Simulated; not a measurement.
A first try at a check of PAW against all-electron LAPW of Zn, space group P6_3/mmc, using the program through its Python package.

Contents of `zn.xyz`:
```text
2
Lattice="2.67 0.0 0.0 -1.335 2.31228783 0.0 0.0 0.0 4.966" Properties=species:S:1:pos:R:3 pbc="T T T"
Zn   -0.00000000    1.54152522    1.24150000
Zn    1.33500000    0.77076261    3.72450000
```

`zn_paw_lapw.py`:
```python
"""PAW against all-electron LAPW for Zn."""

import dft as az
import numpy as np


def count_gap(report):
    # lowest empty less highest filled band, counting bands; zero where they overlap
    return max(report.get("gap_by_band_count_ev") or 0.0, 0.0)

system = az.Crystal.from_extxyz("zn.xyz")

calc = (
    system.calculation()
    .functional(az.Functional.PBE)
    .kpoints(14, 14, 7)
    .occupations(az.OccupationsMethod.FERMI_DIRAC)
    .scf(nbands=100)
    .stress()
    .forces()
    .band_table()
)
variants = {
    "PAW": calc.pseudopotentials("paw"),
    "LAPW": calc.pseudopotentials("all_electron", lapw=True),
}
# totals differ by the cores that each treatment holds, so compare what does not depend on them
rows = []
for label, variant in variants.items():
    data = variant.run(threads=1).report
    levels = np.array(data["eigenvalues_ev"][0]) - data["fermi_energy_ev"]
    print(label, "levels at the first k-point near E_F:", np.round(levels[np.abs(levels) < 5], 3))
    rows.append((label, data["n_electrons"], np.trace(data["stress_gpa"]) / 3, count_gap(data)))
for row in rows:
    print("; ".join(f"{name} = {round(v, 4) if isinstance(v, float) else v}" for name, v in zip(["treatment", "electrons in bands", "P GPa", "gap by band count eV"], row)))
```

Output of `python zn_paw_lapw.py`:
```text
Traceback (most recent call last):
  File "zn_paw_lapw.py", line 18, in <module>
    .scf(nbands=100)
     ~~~^^^^^^^^^^^^
TypeError: ScfStep.scf() got an unexpected keyword argument 'nbands'
```

What is wrong, and how is it mended?

The fault: the step has no keyword nbands; its name for that setting is extra_bands, and without it the default holds. Mended:

```diff
--- before
+++ after
@@ -17,3 +17,2 @@
     .occupations(az.OccupationsMethod.FERMI_DIRAC)
-    .scf(nbands=100)
     .stress()
```

With that change:

`python zn_paw_lapw.py` gives:
```text
DeckWarning: basis.ecutwfc = 420 eV, auto-derived from the records' recommended cutoffs: set by Zn (normal level)
PAW levels at the first k-point near E_F: [-3.595 -3.049]
LAPW levels at the first k-point near E_F: [-3.593 -3.048]
treatment = PAW; electrons in bands = 24.0; P GPa = -0.7779; gap by band count eV = 0.0
treatment = LAPW; electrons in bands = 40.0; P GPa = -0.7694; gap by band count eV = 0.0
```
(Warnings from the package without file and line.)

Notes:
- The computed bands are complete only to about 3.6 eV above the Fermi level.
- A gap by band count of zero or less means overlapping bands, a metal.
- Of the deposited cell: the entry's cell lengths or inner coordinates differ somewhat from later room-temperature determinations.
- Gaps and levels are Kohn-Sham values on a finite set of k-points.
- Pressure is positive in compression; the treatments may keep other shells as core, so totals and counts of electrons can differ.
- Hardware and time: 26 s on 1 thread of Arm Neoverse V1 (shared host), peak memory 0.57 GiB.
